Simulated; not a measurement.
**Hg3Pd: energies, forces and stress near the listed structure**

A set of self-consistent runs on Hg3Pd under swapped elements, distortions that keep the symmetry, to map its energy surface near the listed cell.

Program: an electronic-structure code. Level of theory: DFT PBE, scalar-relativistic, plane waves, PAW. These are calculated values, not measurements.

1 further run of the same task is left out (it didn't finish).

### 1 The system as given

The structure is cubic, space group Pm-3m (No. 221). The conventional cell has a = 4.365 Å, b = 4.365 Å, c = 4.365 Å, α = 90.00°, β = 90.00°, γ = 90.00°. Around Hg (site symmetry 4/mmm) lie 8 Hg at 3.09 Å and 4 Pd at 3.09 Å. Pd (site symmetry m-3m) is surrounded by 12 Hg at 3.09 Å.

Coordinates:

```cif
data_structure
_symmetry_space_group_name_H-M 'P 1'
_symmetry_Int_Tables_number 1
_cell_length_a 4.3650
_cell_length_b 4.3650
_cell_length_c 4.3650
_cell_angle_alpha 90.000
_cell_angle_beta 90.000
_cell_angle_gamma 90.000
_cell_volume 83.16
loop_
_atom_site_label
_atom_site_type_symbol
_atom_site_fract_x
_atom_site_fract_y
_atom_site_fract_z
_atom_site_occupancy
Hg1 Hg 0.50000 0.00000 0.50000 1
Hg2 Hg 0.00000 0.50000 0.50000 1
Hg3 Hg 0.50000 0.50000 0.00000 1
Pd1 Pd 0.00000 0.00000 0.00000 1
```

The structure comes from the Materials Project (structure only).

### 2 A change within the space group

The change: strain xx, yy, zz, yz, xz, xy = +1.3, +1.3, +1.3, +0.0, +0.0, +0.0 %.

input.yaml reads:

```yaml
crystal:
  lattice:
    - [4.4198174215, 0.0, 0.0]
    - [0.0, 4.4198174215, 0.0]
    - [0.0, 0.0, 4.4198174215]
  atoms:
    - { symbol: Hg, position: [0.5, 0.0, 0.5] }
    - { symbol: Hg, position: [0.0, 0.5, 0.5] }
    - { symbol: Hg, position: [0.5, 0.5, 0.0] }
    - { symbol: Pd, position: [0.0, 0.0, 0.0] }
basis:
  ecutwfc: 420
kpoints:
  mp_grid: { grid: [10, 10, 10] }
hamiltonian:
  xc: pbe
scf:
  occupations: { method: gaussian, width: 0.1 }
output:
  forces: true
  stress: true
  eigenvalues: true
```

Launch:

```sh
dft run input.yaml --threads 1 --pin off --max-ram 1331MiB --backend cpu --events-out ev --progress --plain --runs-dir out
```

Output, cut to the lines that bear on the results:

```text
Warning: RAYON_NUM_THREADS=1 ignored (pool sized by the plan → 1); use --threads N
[...]
Pseudopotentials: kind: paw
Pseudopotential: Hg, paw, valence charge 20, recommended cutoff 420 eV (normal), Hg.paw
Pseudopotential: Pd, paw, valence charge 18, recommended cutoff 420 eV (normal), Pd.paw
Functional definition: PBE
[...]
Crystal: 4 atoms, lattice volume = 86.340 Å³
Basis set: ecut = 420 eV, 1743 PW (Γ), exchange–correlation on 60×60×60 points (8 copies of the dense FFT grid, shifted against one another)
Bands: 47, of which v1, the nominal top of the filled ones, is band 39 counted from 1 (38 counted from 0)
Symmetry: 48 space group operations
Space group: Pm-3m (ITA 221), of the structure as read, at distance tolerance 4.4e-5 Å
k-points: 56 of 1000
[...]
SCF iter   1: F=—  HF=-48412.949339 eV  |F-HF|=—  |Δ(HF+E_count)|=         —  Δρ=2.76e-3  dr2=1.84e-2  ethr=1.77e-3  ⟨swp⟩=6.4  Hψ=9312  notcnv=0  defer=28
[...]
SCF iter   7: F=-48412.947459 eV  HF=-48412.947459 eV  |F-HF|=2.76e-9  |Δ(HF+E_count)|=   3.41e-8  Δρ=3.25e-6  dr2=1.28e-8  ethr=1.28e-10  ⟨swp⟩=9.0  Hψ=9954  notcnv=0
[...]
SCF converged after 7 iterations
Free energy (F): -48412.947459 eV
[...]
E sigma→0 (E₀):  -48412.941387 eV
Entropy (-TS):   -0.012145 eV (-3.036 meV/atom)
Fermi energy:    15.601766 eV
[...]
--- Forces (eV/Å), atoms counted from 1 ---
  atom   1  Hg     0.00000000    -0.00000000     0.00000000
  atom   2  Hg     0.00000000    -0.00000000    -0.00000000
  atom   3  Hg     0.00000000    -0.00000000    -0.00000000
  atom   4  Pd    -0.00000000    -0.00000000    -0.00000000
[...]
--- Stress (GPa, compression-positive) ---
       -3.125896      -0.000000       0.000000
       -0.000000      -3.125896       0.000000
        0.000000       0.000000      -3.125896
  P = ⅓ Tr σ = -3.1259 GPa (-31.259 kbar)
--- Band table (eV; the first three rows and the last of 56) ---
[...]
```

Wall time 18 s (1 thread of an x86-64 CPU, shared host); peak memory 0.47 GiB.

### 3 A distortion that keeps the symmetry

The change: strain xx, yy, zz, yz, xz, xy = -3.4, -3.4, -3.4, +0.0, +0.0, +0.0 %.

input.yaml, as its differences from that of step 2:

```diff
@@ -2,5 +2,5 @@
   lattice:
-    - [4.4198174215, 0.0, 0.0]
-    - [0.0, 4.4198174215, 0.0]
-    - [0.0, 0.0, 4.4198174215]
+    - [4.218636876, 0.0, 0.0]
+    - [0.0, 4.218636876, 0.0]
+    - [0.0, 0.0, 4.218636876]
   atoms:
```

Launch:

```sh
dft run input.yaml --threads 1 --pin off --max-ram 1331MiB --backend cpu --events-out ev --progress --plain --runs-dir out
```

Output, cut to the lines that bear on the results:

```text
Warning: RAYON_NUM_THREADS=1 ignored (pool sized by the plan → 1); use --threads N
[...]
Pseudopotentials: kind: paw
Pseudopotential: Hg, paw, valence charge 20, recommended cutoff 420 eV (normal), Hg.paw
Pseudopotential: Pd, paw, valence charge 18, recommended cutoff 420 eV (normal), Pd.paw
Functional definition: PBE
[...]
Crystal: 4 atoms, lattice volume = 75.079 Å³
Basis set: ecut = 420 eV, 1419 PW (Γ), exchange–correlation on 60×60×60 points (8 copies of the dense FFT grid, shifted against one another)
Bands: 47, of which v1, the nominal top of the filled ones, is band 39 counted from 1 (38 counted from 0)
Symmetry: 48 space group operations
Space group: Pm-3m (ITA 221), of the structure as read, at distance tolerance 4.2e-5 Å
k-points: 56 of 1000
[...]
SCF iter   1: F=—  HF=-48412.853265 eV  |F-HF|=—  |Δ(HF+E_count)|=         —  Δρ=3.43e-3  dr2=2.14e-2  ethr=1.77e-3  ⟨swp⟩=6.1  Hψ=9241  notcnv=0  defer=37
[...]
SCF iter   7: F=-48412.850203 eV  HF=-48412.850203 eV  |F-HF|=1.57e-8  |Δ(HF+E_count)|=   1.11e-7  Δρ=6.14e-6  dr2=3.33e-8  ethr=1.28e-10  ⟨swp⟩=9.0  Hψ=10926  notcnv=0
[...]
SCF converged after 7 iterations
Free energy (F): -48412.850203 eV
[...]
E sigma→0 (E₀):  -48412.846458 eV
Entropy (-TS):   -0.007490 eV (-1.873 meV/atom)
Fermi energy:    18.877599 eV
[...]
--- Forces (eV/Å), atoms counted from 1 ---
  atom   1  Hg     0.00000000    -0.00000000     0.00000000
  atom   2  Hg     0.00000000     0.00000000    -0.00000000
  atom   3  Hg     0.00000000     0.00000000     0.00000000
  atom   4  Pd    -0.00000000     0.00000000     0.00000000
[...]
--- Stress (GPa, compression-positive) ---
        7.897979       0.000000       0.000000
        0.000000       7.897979       0.000000
        0.000000       0.000000       7.897979
  P = ⅓ Tr σ = 7.8980 GPa (78.980 kbar)
--- Band table (eV; the first three rows and the last of 56) ---
[...]
```

Wall time 15 s (1 thread of an x86-64 CPU, shared host); peak memory 0.45 GiB.

### 4 Changed: xc_grid 2, mixing.algorithm msr1, mixing.beta 0.7, mixing.ndim 2

input.yaml, as its differences from that of step 3:

```diff
@@ -12,2 +12,3 @@
   ecutwfc: 420
+  xc_grid: 2
 kpoints:
@@ -18,5 +19,6 @@
   occupations: { method: gaussian, width: 0.1 }
+  mixing: { algorithm: msr1, beta: 0.7, ndim: 2 }
 output:
   forces: true
+  eigenvalues: true
   stress: true
-  eigenvalues: true
```

Launch:

```sh
dft run input.yaml --threads 1 --pin off --max-ram 1331MiB --backend cpu --events-out ev --progress --plain --runs-dir out
```

Output, cut to the lines that bear on the results:

```text
Warning: RAYON_NUM_THREADS=1 ignored (pool sized by the plan → 1); use --threads N
[...]
Pseudopotentials: kind: paw
Pseudopotential: Hg, paw, valence charge 20, recommended cutoff 420 eV (normal), Hg.paw
Pseudopotential: Pd, paw, valence charge 18, recommended cutoff 420 eV (normal), Pd.paw
Functional definition: PBE
[...]
Crystal: 4 atoms, lattice volume = 75.079 Å³
Basis set: ecut = 420 eV, 1419 PW (Γ), exchange–correlation on 60×60×60 points (8 copies of the dense FFT grid, shifted against one another)
Bands: 47, of which v1, the nominal top of the filled ones, is band 39 counted from 1 (38 counted from 0)
Symmetry: 48 space group operations
Space group: Pm-3m (ITA 221), of the structure as read, at distance tolerance 4.2e-5 Å
k-points: 56 of 1000
[...]
SCF iter   1: F=—  HF=-48412.853265 eV  |F-HF|=—  |Δ(HF+E_count)|=         —  Δρ=3.43e-3  dr2=2.14e-2  ethr=1.77e-3  ⟨swp⟩=6.1  Hψ=9241  notcnv=0  defer=37
[...]
SCF iter  14: F=-48412.850203 eV  HF=-48412.850203 eV  |F-HF|=3.81e-8  |Δ(HF+E_count)|=   6.30e-8  Δρ=6.56e-6  dr2=6.67e-8  ethr=1.28e-10  ⟨swp⟩=7.0  Hψ=11229  notcnv=0
[...]
SCF converged after 14 iterations
Free energy (F): -48412.850203 eV
[...]
E sigma→0 (E₀):  -48412.846458 eV
Entropy (-TS):   -0.007491 eV (-1.873 meV/atom)
Fermi energy:    18.877587 eV
[...]
--- Forces (eV/Å), atoms counted from 1 ---
  atom   1  Hg     0.00000000    -0.00000000    -0.00000000
  atom   2  Hg     0.00000000     0.00000000    -0.00000000
  atom   3  Hg     0.00000000    -0.00000000     0.00000000
  atom   4  Pd    -0.00000000    -0.00000000     0.00000000
[...]
--- Stress (GPa, compression-positive) ---
        7.897940       0.000000       0.000000
       -0.000000       7.897940       0.000000
        0.000000       0.000000       7.897940
  P = ⅓ Tr σ = 7.8979 GPa (78.979 kbar)
--- Band table (eV; the first three rows and the last of 56) ---
[...]
```

Run time: 26 s. Hardware: 1 thread of an x86-64 CPU, shared host; peak memory 0.44 GiB.

| run | ending | energy change | pressure (GPa) | gap (eV) | force (eV/Å) | cycles | time |
| --- | --- | --- | --- | --- | --- | --- | --- |
| step 3 | converged | 0 | 7.9 | 0.00 | 0.00 | 7 | 15 s |
| variant | converged | 0.0 meV/atom | 7.9 | 0.00 | 0.00 | 14 | 26 s |

Same state: the changed mixing leaves the energy within 0.5 meV/atom. Cost: 14 SCF cycles against 7, 26 s against 15 s.

### 5 Substitution of an element, cell strained: Pd → Pt, first probe

Against the listed cell: Pt takes all sites of Pd, and lengths are scaled by 0.997 as a first guess of the size; strain xx, yy, zz, yz, xz, xy = -3.5, -3.5, -3.5, +0.0, +0.0, +0.0 %.

input.yaml reads:

```yaml
crystal:
  lattice:
    - [4.1973959034, 0.0, 0.0]
    - [0.0, 4.1973959034, 0.0]
    - [0.0, 0.0, 4.1973959034]
  atoms:
    - { symbol: Hg, position: [0.5, 0.0, 0.5] }
    - { symbol: Hg, position: [0.0, 0.5, 0.5] }
    - { symbol: Hg, position: [0.5, 0.5, 0.0] }
    - { symbol: Pt, position: [0.0, 0.0, 0.0] }
basis:
  ecutwfc: 420
kpoints:
  mp_grid: { grid: [4, 4, 4] }
hamiltonian:
  xc: pbe
scf:
  occupations: { method: gaussian, width: 0.1 }
output:
  forces: true
  stress: true
  eigenvalues: true
```

Launch:

```sh
dft run input.yaml --threads 1 --pin off --max-ram 1331MiB --backend cpu --events-out ev --progress --plain --runs-dir out
```

Output, cut to the lines that bear on the results:

```text
Warning: RAYON_NUM_THREADS=1 ignored (pool sized by the plan → 1); use --threads N
[...]
Pseudopotentials: kind: paw
Pseudopotential: Hg, paw, valence charge 20, recommended cutoff 420 eV (normal), Hg.paw
Pseudopotential: Pt, paw, valence charge 18, recommended cutoff 420 eV (normal), Pt.paw
Functional definition: PBE
[...]
Crystal: 4 atoms, lattice volume = 73.950 Å³
Basis set: ecut = 420 eV, 1419 PW (Γ), exchange–correlation on 60×60×60 points (8 copies of the dense FFT grid, shifted against one another)
Bands: 47, of which v1, the nominal top of the filled ones, is band 39 counted from 1 (38 counted from 0)
Symmetry: 48 space group operations
Space group: Pm-3m (ITA 221), of the structure as read, at distance tolerance 4.2e-5 Å
k-points: 10 of 64
[...]
SCF iter   1: F=—  HF=-53962.353622 eV  |F-HF|=—  |Δ(HF+E_count)|=         —  Δρ=3.97e-3  dr2=2.03e-2  ethr=1.77e-3  ⟨swp⟩=6.5  Hψ=1627  notcnv=0  defer=6
[...]
SCF iter   7: F=-53962.353090 eV  HF=-53962.353090 eV  |F-HF|=4.03e-9  |Δ(HF+E_count)|=   4.68e-8  Δρ=4.35e-6  dr2=1.24e-8  ethr=1.28e-10  ⟨swp⟩=8.7  Hψ=1727  notcnv=0
[...]
SCF converged after 7 iterations
Free energy (F): -53962.353090 eV
[...]
E sigma→0 (E₀):  -53962.343390 eV
Entropy (-TS):   -0.019400 eV (-4.850 meV/atom)
Fermi energy:    20.095635 eV
[...]
--- Forces (eV/Å), atoms counted from 1 ---
  atom   1  Hg     0.00000000    -0.00000000    -0.00000000
  atom   2  Hg     0.00000000    -0.00000000    -0.00000000
  atom   3  Hg     0.00000000     0.00000000    -0.00000000
  atom   4  Pt    -0.00000000     0.00000000     0.00000000
[...]
--- Stress (GPa, compression-positive) ---
       11.205675       0.000000       0.000000
        0.000000      11.205675       0.000000
        0.000000       0.000000      11.205675
  P = ⅓ Tr σ = 11.2057 GPa (112.057 kbar)
--- Band table (eV; the first three rows and the last of 10) ---
[...]
```

Run time: 3.9 s. Hardware: 1 thread of an x86-64 CPU, shared host; peak memory 0.35 GiB.

### 6 Substitution of an element, cell strained: Pd → Pt

input.yaml, as its differences from that of step 5:

```diff
@@ -13,3 +13,3 @@
 kpoints:
-  mp_grid: { grid: [4, 4, 4] }
+  mp_grid: { grid: [10, 10, 10] }
 hamiltonian:
```

Launch:

```sh
dft run input.yaml --threads 1 --pin off --max-ram 1331MiB --backend cpu --events-out ev --progress --plain --runs-dir out
```

Output, cut to the lines that bear on the results:

```text
Warning: RAYON_NUM_THREADS=1 ignored (pool sized by the plan → 1); use --threads N
[...]
Pseudopotentials: kind: paw
Pseudopotential: Hg, paw, valence charge 20, recommended cutoff 420 eV (normal), Hg.paw
Pseudopotential: Pt, paw, valence charge 18, recommended cutoff 420 eV (normal), Pt.paw
Functional definition: PBE
[...]
Crystal: 4 atoms, lattice volume = 73.950 Å³
Basis set: ecut = 420 eV, 1419 PW (Γ), exchange–correlation on 60×60×60 points (8 copies of the dense FFT grid, shifted against one another)
Bands: 47, of which v1, the nominal top of the filled ones, is band 39 counted from 1 (38 counted from 0)
Symmetry: 48 space group operations
Space group: Pm-3m (ITA 221), of the structure as read, at distance tolerance 4.2e-5 Å
k-points: 56 of 1000
[...]
SCF iter   1: F=—  HF=-53962.382624 eV  |F-HF|=—  |Δ(HF+E_count)|=         —  Δρ=4.99e-3  dr2=4.18e-2  ethr=1.77e-3  ⟨swp⟩=6.1  Hψ=8820  notcnv=0  defer=41
[...]
SCF iter   6: F=-53962.377889 eV  HF=-53962.377889 eV  |F-HF|=5.41e-9  |Δ(HF+E_count)|=   1.41e-8  Δρ=6.58e-6  dr2=3.53e-8  ethr=1.28e-10  ⟨swp⟩=8.1  Hψ=10546  notcnv=0
[...]
SCF converged after 6 iterations
Free energy (F): -53962.377889 eV
[...]
E sigma→0 (E₀):  -53962.374842 eV
Entropy (-TS):   -0.006093 eV (-1.523 meV/atom)
Fermi energy:    19.973805 eV
[...]
--- Forces (eV/Å), atoms counted from 1 ---
  atom   1  Hg     0.00000000    -0.00000000    -0.00000000
  atom   2  Hg     0.00000000     0.00000000    -0.00000000
  atom   3  Hg     0.00000000    -0.00000000     0.00000000
  atom   4  Pt    -0.00000000    -0.00000000    -0.00000000
[...]
--- Stress (GPa, compression-positive) ---
       10.295122       0.000000       0.000000
        0.000000      10.295122       0.000000
        0.000000       0.000000      10.295122
  P = ⅓ Tr σ = 10.2951 GPa (102.951 kbar)
--- Band table (eV; the first three rows and the last of 56) ---
[...]
```

Run time: 15 s. Hardware: 1 thread of an x86-64 CPU, shared host; peak memory 0.45 GiB.

### 7 All points side by side

```
step                                                case  energy (meV/atom)  pressure (GPa)  largest force (eV/Å)  gap on the mesh (eV)
   2                     a change within the space group               +0.0            -3.1                  0.00                  0.00
   3                a distortion that keeps the symmetry              +23.7             7.9                  0.00                  0.00
   6  substitution of an element, cell strained: Pd → Pt                n/a            10.3                  0.00                  0.00
```

Energies are counted from step 2, with the smearing taken to zero. Other atoms or functionals have another zero of energy (n/a). A gap of 0.00 means none on the mesh at this level.

What this shows: The distorted cells of the listed formula and level show no gap on the mesh. The runs treat Hg, Pt without spin-orbit coupling.
